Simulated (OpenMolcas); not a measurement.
# Ag²⁺ among point charges: CASSCF and CASPT2 levels and susceptibility

Aim: the splitting of the states of Ag²⁺ in the field of 6 point charges, its lowest levels with spin-orbit coupling and its magnetic susceptibility.

Method: state-averaged CASSCF and CASPT2, spin-orbit coupling by RASSI with atomic mean-field integrals. Code: OpenMolcas 26.06.

### 1 Starting point

| Quantity | Value |
| --- | --- |
| Species | Ag²⁺ (silver, Z = 47, 45 electrons) |
| Basis | ANO-RCC-VDZP [6s5p3d1f], 43 functions |
| Scalar Hamiltonian | DKH2, point nucleus |
| Inactive shells | 1s 2s 2p 3s 3p 3d 4s 4p |
| Active space | 9 electrons in 5 orbitals (4d) |
| Some configurations of this space | 4d9 |
| Orbitals | optimised for each spin and parity, averaged over all roots |

Outer shells as boxes (Hund's rule):

4d9
```
4d [↑↓][↑↓][↑↓][↑↓][↑ ]
```

The ion sits among 6 point charges of -1.7 e arranged as a tetragonal octahedron (D4h), 2.07 Å from the ion, with the axial distance 2.256 Å.

Each step is its own input file, run in one work folder so that later steps find the files of earlier ones. Labels, J, g values, rates, χT and fits are worked out afterwards by a script from the matrices that RASSI stores. The input lists half of the charges; inversion (Group=XYZ) makes the rest.

### 2 Basis and integrals

The input, a.inp:

```
&GATEWAY
Coord
1

Ag 0.0 0.0 0.0
Basis=ANO-RCC-VDZP
Group=XYZ
NoMove
AngMom=0.0 0.0 0.0
AMFI
XField
3 Angstrom 0
2.070000 0.000000 0.000000 -1.700000
0.000000 2.070000 0.000000 -1.700000
0.000000 0.000000 2.256300 -1.700000
&SEWARD
```

The run is started by

```
$ OMP_NUM_THREADS=1 MOLCAS_MEM=1689 MOLCAS_PROJECT=a pymolcas a.inp > a.log
```

Standard output:

```text
Basis set label: AG.ANO-RCC...6S5P3D1F.

      Electronic valence basis set:
      ------------------
      Associated Effective Charge  47.000000 au
      Associated Actual Charge     47.000000 au
      Nuclear Model: Point charge

      Shell  nPrim  nBasis  Cartesian Spherical Contaminant
         s      21       6        X
         p      18       5        X
         d      13       3                 X
         f       6       1                 X
                  Relativistic Douglas-Kroll-Hess integrals:
                    - DKH order of Hamiltonian: 2
                    - DKH order of Properties : 0
                  Atomic mean-field integrals
```

### 3 Reference wave functions, doublets of even parity, 5 roots

The input, a.inp:

```
&RASSCF
FileOrb=start.orb
Symmetry=1
Spin=2
nActEl=9 0 0
Inactive=9 9
Ras2=5 0
CIRoot=5 5 1
SDav=5
CIMx=300
Iter=120 100
PrWF=0.3
OrbListing=Nothing
MaxOrb=0
>>> COPY $Project.JobIph JOB001
```

The run is started by

```
$ OMP_NUM_THREADS=1 MOLCAS_MEM=1689 MOLCAS_PROJECT=a pymolcas a.inp > a.log
```

start.orb holds the contracted functions of the basis, ordered by shell, or the orbitals of the step before.

Standard output:

```text
Wave function specifications:
      -----------------------------

      Number of closed shell electrons          36
      Number of electrons in active shells       9
      Max number of holes in RAS1 space          0
      Max nr of electrons in RAS3 space          0
      Number of inactive orbitals               18
      Number of active orbitals                  5
      Number of secondary orbitals              20
      Spin quantum number                      0.5
      State symmetry                             1
Orbital specifications:
      -----------------------

      Symmetry species                           1   2
                                                ag  au
      Frozen orbitals                            0   0
      Inactive orbitals                          9   9
      Active orbitals                            5   0
      RAS1 orbitals                              0   0
      RAS2 orbitals                              5   0
      RAS3 orbitals                              0   0
      Secondary orbitals                         7  13
      Deleted orbitals                           0   0
      Number of basis functions                 21  22
      Number of CSFs                             5
      Number of root(s) required                 5
      Iter CI   SX   CI       RASSCF       Energy    max ROT     max BLB   max BLB  Level Ln srch  Step   QN
          iter iter root      energy       change     param      element    value   shift minimum  type update
 Nr of preliminary CI iterations:   1
      Total energies have been shifted. Add                -5000.00 au
        1   1    7    0  -315.90758975    0.00E+00   8.05E-02   14  21 1  3.31E-01*  0.10   0.00    SX    NO
        2   1    7    0  -315.96173133   -5.41E-02*  3.26E-02    9  15 2  1.34E-01*  0.24   0.00    SX    NO
        3   1    7    0  -315.97522187   -1.35E-02*  1.69E-02   14  21 1  6.82E-02*  0.16   0.00    SX    NO
        4   1    7    0  -315.97828561   -3.06E-03*  8.87E-03   11  18 1 -3.42E-02*  0.20   0.00    SX    NO
        5   1    7    0  -315.97923469   -9.49E-04*  2.90E-03   14  21 1  1.84E-02*  0.18   0.66    QN   YES
        6   1    6    0  -315.97960232   -3.68E-04*  2.37E-03   12  16 1  2.25E-03*  0.19   1.03    QN   YES
        7   1    5    0  -315.97961269   -1.04E-05*  3.53E-03   12  16 1  1.56E-03*  0.19   2.50    LS   YES
        8   1    6    0  -315.97961941   -6.72E-06* -1.58E-03   14  21 1 -1.14E-03*  0.19   1.14    QN   YES
        9   1    5    0  -315.97962149   -2.08E-06* -8.68E-04   12  15 1  4.31E-04*  0.19   1.41    QN   YES
       10   1    5    0  -315.97962203   -5.35E-07* -4.08E-04   12  15 1  2.63E-04*  0.19   1.41    QN   YES
       11   1    5    0  -315.97962217   -1.38E-07*  1.30E-04   14  21 1  1.10E-04*  0.19   1.29    QN   YES
       12   1    4    0  -315.97962218   -1.71E-08* -1.47E-05   14  21 1  3.48E-05   0.19   1.16    QN   YES
       13   1    3    0  -315.97962218   -8.15E-10  -3.00E-06   14  21 1  4.95E-06   0.19   1.14    QN   YES
      Convergence after 13 iterations
       14   1    3    0  -315.97962218   -3.00E-11  -3.00E-06   11  18 1 -9.77E-07   0.19   1.14    QN   YES
      Natural orbitals and occupation numbers for root  1
      sym 1:   2.000000   2.000000   2.000000   2.000000   1.000000
      Natural orbitals and occupation numbers for root  2
      sym 1:   2.000000   2.000000   1.000000   2.000000   2.000000
      Natural orbitals and occupation numbers for root  3
      sym 1:   1.000000   2.000000   2.000000   2.000000   2.000000
::    RASSCF root number  1 Total energy:  -5316.00258076
::    RASSCF root number  2 Total energy:  -5315.98577832
::    RASSCF root number  3 Total energy:  -5315.97549912
::    RASSCF root number  4 Total energy:  -5315.96712636
::    RASSCF root number  5 Total energy:  -5315.96712636
```

### 4 State interaction with spin-orbit coupling

The input, a.inp:

```
&RASSI
NrOfJobIphs=1 5
1 2 3 4 5
IphNames
JOB001
EJob
SpinOrbit
DIPRint=1.0
SOCoupling=1000.0
Subsets=2
Property=9
'ANGMOM' 1 'ANGMOM' 2 'ANGMOM' 3 'MLTPL  1' 1 'MLTPL  1' 2 'MLTPL  1' 3
'AMFI' 1 'AMFI' 2 'AMFI' 3
SOProperty=3
'ANGMOM' 1 'ANGMOM' 2 'ANGMOM' 3
```

Standard output:

```text
SPIN-FREE ENERGIES:
  (Shifted by EMIN (a.u.) =      -5316.0025807609)

 SF State       Relative EMIN(au)   Rel lowest level(eV)    D:o, cm**(-1)      L_eff

     1             0.0000000000        0.0000000000              0.0000         2.0
     2             0.0168024391        0.4572176591           3687.7091         2.0
     3             0.0270816371        0.7369288866           5943.7323         2.0
     4             0.0354544018        0.9647634220           7781.3418         2.0
     5             0.0354544018        0.9647634220           7781.3418         2.0
     Dipole printing threshold changed to   1.00000000E+00
Eigenvalues of complex Hamiltonian:
   -----------------------------------
  (Shifted by EMIN (a.u.) =      -5316.0025807609)

 SO State       Relative EMIN(au)   Rel lowest level(eV)    D:o, cm**(-1)     J-value

     1            -0.0029632603        0.0000000000              0.0000         1.2
     2            -0.0029632603        0.0000000000              0.0000         1.2
     3             0.0128804874        0.4311303389           3477.3007         2.4
     4             0.0128804874        0.4311303389           3477.3007         2.4
     5             0.0234844986        0.7196801849           5804.6122         1.9
     6             0.0234844986        0.7196801849           5804.6122         1.9
     7             0.0379528462        1.1133839802           8980.0474         1.1
     8             0.0379528462        1.1133839802           8980.0474         1.1
     9             0.0434383078        1.2626509943          10183.9671         1.6
    10             0.0434383078        1.2626509943          10183.9671         1.6
Weights of the five most important spin-orbit-free states for each spin-orbit state.

 SO State  Total energy (au)           Spin-free states, spin, and weights
 -------------------------------------------------------------------------------------------------------
    1        -0.002963       1 0.5  0.9231    3 0.5  0.0611    5 0.5  0.0079    4 0.5  0.0079    2 0.5  0.0000
    2        -0.002963       1 0.5  0.9231    3 0.5  0.0611    5 0.5  0.0079    4 0.5  0.0079    2 0.5  0.0000
    3         0.012880       2 0.5  0.8717    4 0.5  0.0642    5 0.5  0.0642    3 0.5  0.0000    1 0.5  0.0000
    4         0.012880       2 0.5  0.8717    4 0.5  0.0642    5 0.5  0.0642    3 0.5  0.0000    1 0.5  0.0000
    5         0.023484       3 0.5  0.5786    4 0.5  0.2044    5 0.5  0.2044    1 0.5  0.0126    2 0.5  0.0000
    6         0.023484       3 0.5  0.5786    5 0.5  0.2044    4 0.5  0.2044    1 0.5  0.0126    2 0.5  0.0000
    7         0.037953       3 0.5  0.3603    5 0.5  0.2877    4 0.5  0.2877    1 0.5  0.0643    2 0.5  0.0000
    8         0.037953       3 0.5  0.3603    5 0.5  0.2877    4 0.5  0.2877    1 0.5  0.0643    2 0.5  0.0000
    9         0.043438       4 0.5  0.4358    5 0.5  0.4358    2 0.5  0.1283    3 0.5  0.0000    1 0.5  0.0000
   10         0.043438       4 0.5  0.4358    5 0.5  0.4358    2 0.5  0.1283    3 0.5  0.0000    1 0.5  0.0000
 -------------------------------------------------------------------------------------------------------
```

Time for these steps: 1.7 s (1 thread of Arm Neoverse V2, shared host).

Spin-free states, with their symmetry labels:

| state | degeneracy | E (cm-1) | free-ion L (%) |
| --- | --- | --- | --- |
| 2B1 | 1 | 0 | D (100) |
| 2A1 | 1 | 3688 | D (100) |
| 2B2 | 1 | 5944 | D (100) |
| 2E | 2 | 7781 | D (100) |

With spin-orbit coupling:

| E (cm-1) | Degeneracy | Label | 2S+1 | g |
| --- | --- | --- | --- | --- |
| 0.0 | 2 | E3/2 | 2 | 2.16 2.16 3.81 |
| 3477 | 2 | E1/2 | 2 | 1.75 3.38 3.38 |
| 5805 | 2 | E3/2 | 2 | 1.13 2.31 2.31 |
| 8980 | 2 | E3/2 | 2 | 0.15 0.15 2.67 |
| 10184 | 2 | E1/2 | 2 | 0.25 1.38 1.38 |

Principal g values are given for doublets only; a zero marks a field direction without first-order Zeeman splitting.

Powder χT (cm³ K/mol): 0.74 at 2 K, 0.74 at 5 K, 0.74 at 10 K, 0.75 at 20 K, 0.75 at 50 K, 0.76 at 100 K, 0.77 at 150 K, 0.77 at 200 K, 0.78 at 250 K, 0.79 at 300 K.

Orbitals of the lowest block (energies include the constant potential of the surroundings):

| shell | space | energy (hartree) | mean occupation | ⟨r²⟩ (bohr²) |
| --- | --- | --- | --- | --- |
| 1s | inactive | -940.2990 | 2.000 | 0.00127 |
| 2s | inactive | -140.1888 | 2.000 | 0.0213 |
| 2p | inactive | -125.4141 | 6.000 | 0.0169 |
| 3s | inactive | -25.6941 | 2.000 | 0.154 |
| 3p | inactive | -20.7024 | 6.000 | 0.155 |
| 3d | inactive | -12.8085 | 10.000 | 0.142 |
| 4s | inactive | -2.6035 | 2.000 | 0.953 |
| 4p | inactive | -1.0665 | 6.000 | 1.15 |
| 4d | RAS2 |  | 9.000 | 2.14 |

### 5 CASPT2: IPEA 0.25, imaginary shift 0.1 (closed shells correlated: 4s 4p)

The input, a.inp:

```
>>> COPY JOB001 $Project.JobIph
&CASPT2
Multistate=5 1 2 3 4 5
NoMult
Frozen=8 6
IPEA=0.25
Imaginary=0.1
MaxIter=60
WThr=0.0 0.3 0.05
PrWF=0.5
NoMix
```

Standard output:

```text
Orbital specifications:
      -----------------------

      Symmetry species                           1   2
                                                ag  au
      Frozen orbitals                            8   6
      Inactive orbitals                          1   3
      Active orbitals                            5   0
      Secondary orbitals                         7  13
      Deleted orbitals                           0   0
      Number of basis functions                 21  22
Type of calculation                        SS-CASPT2
      Fock operator                              state-specific
      IPEA shift                                 0.25
      Real shift                                 0.00
      Imaginary shift                            0.10
      The input orbitals will be transformed to quasi-canonical
Reference energy:       -5316.0025807609
      E2 (Non-variational):      -0.3398471986
      Shift correction:          -0.0001315881
      E2 (Variational):          -0.3399787867
      Total energy:           -5316.3425595476
      Residual norm:              0.0000001535
      Reference weight:           0.94024
      Contributions to the CASPT2 correlation energy
      Active & Virtual Only:         -0.1928611070
      One Inactive Excited:          -0.1098578811
      Two Inactive Excited:          -0.0371282105
Reference energy:       -5315.9857783218
      E2 (Non-variational):      -0.3391474864
      Shift correction:          -0.0001386017
      E2 (Variational):          -0.3392860881
      Total energy:           -5316.3250644099
      Residual norm:              0.0000001032
      Reference weight:           0.94033
      Contributions to the CASPT2 correlation energy
      Active & Virtual Only:         -0.1922691709
      One Inactive Excited:          -0.1097103830
      Two Inactive Excited:          -0.0371679324
::    CASPT2 Root  1     Total energy:  -5316.34255955
::    CASPT2 Root  2     Total energy:  -5316.32506441
::    CASPT2 Root  3     Total energy:  -5316.31366722
::    CASPT2 Root  4     Total energy:  -5316.30515194
::    CASPT2 Root  5     Total energy:  -5316.30515194
```

This run took 0.47 s in all on 1 thread of Arm Neoverse V2, shared host.

SS-CASPT2: lowest energy less the reference's lowest, -0.3400 hartree; reference weights 0.940 to 0.941.

Spin-free states, with their symmetry labels:

| state | degeneracy | E (cm-1) | free-ion L (%) |
| --- | --- | --- | --- |
| 2B1 | 1 | 0 | D (100) |
| 2A1 | 1 | 3840 | D (100) |
| 2B2 | 1 | 6341 | D (100) |
| 2E | 2 | 8210 | D (100) |

With spin-orbit coupling:

```csv
E (cm-1),Degeneracy,Label,2S+1,g
0,2,E3/2,2,2.16 2.16 3.73
3630,2,E1/2,2,1.76 3.35 3.35
6180,2,E3/2,2,1.06 2.33 2.33
9340,2,E3/2,2,0.17 0.17 2.67
10550,2,E1/2,2,0.24 1.35 1.35
```

Powder χT (cm³ K/mol): 0.73 at 2 K, 0.73 at 5 K, 0.73 at 10 K, 0.73 at 20 K, 0.73 at 50 K, 0.74 at 100 K, 0.75 at 150 K, 0.76 at 200 K, 0.76 at 250 K, 0.77 at 300 K.

### 6 The methods side by side

A. CASSCF
B. SS-CASPT2, IPEA 0.25, imaginary shift 0.1 (closed shells correlated: 4s 4p)

| method | ground state | first state of that spin (cm-1) | first gap with spin-orbit (cm-1) | χT at 300 K |
| --- | --- | --- | --- | --- |
| A | 2B1 | 2A1 3688 | 3477.3 | 0.79 |
| B | 2B1 | 2A1 3840 | 3633.9 | 0.77 |

### 7 Outcome

```
                                            quantity                                                                        value
                                              method  SS-CASPT2, IPEA 0.25, imaginary shift 0.1 (closed shells correlated: 4s 4p)
                              spin-free ground state                                              2B1, 1-fold in its orbital part
first state of the same spin within the active space                                                             2A1 at 3840 cm⁻¹
                                        lowest level                                            2-fold E3/2, g = 2.16, 2.16, 3.73
                                          next level                                                                  3633.9 cm⁻¹
                                         χT at 300 K                                                               0.77 cm³ K/mol
                           effective moment at 300 K                                                                      2.48 μB
```

Cost by method:

| method | time of its own steps | time with the reference |
| --- | --- | --- |
| A. CASSCF | 1.7 s | 1.7 s |
| B. SS-CASPT2, IPEA 0.25, imaginary shift 0.1, +4s 4p | 0.47 s | 2.1 s |

Times are of one thread on a shared host.

In words: The spin-free ground state (2B1) comes to 100 % from free-ion D terms and keeps the highest spin of the shell. χT at 300 K is 0.77, against 0.38 cm³ K/mol for the spin alone, so orbital moment adds to it. The field of point charges can differ much from that of real complexes. This is an electrostatic model: the charges have no orbitals.
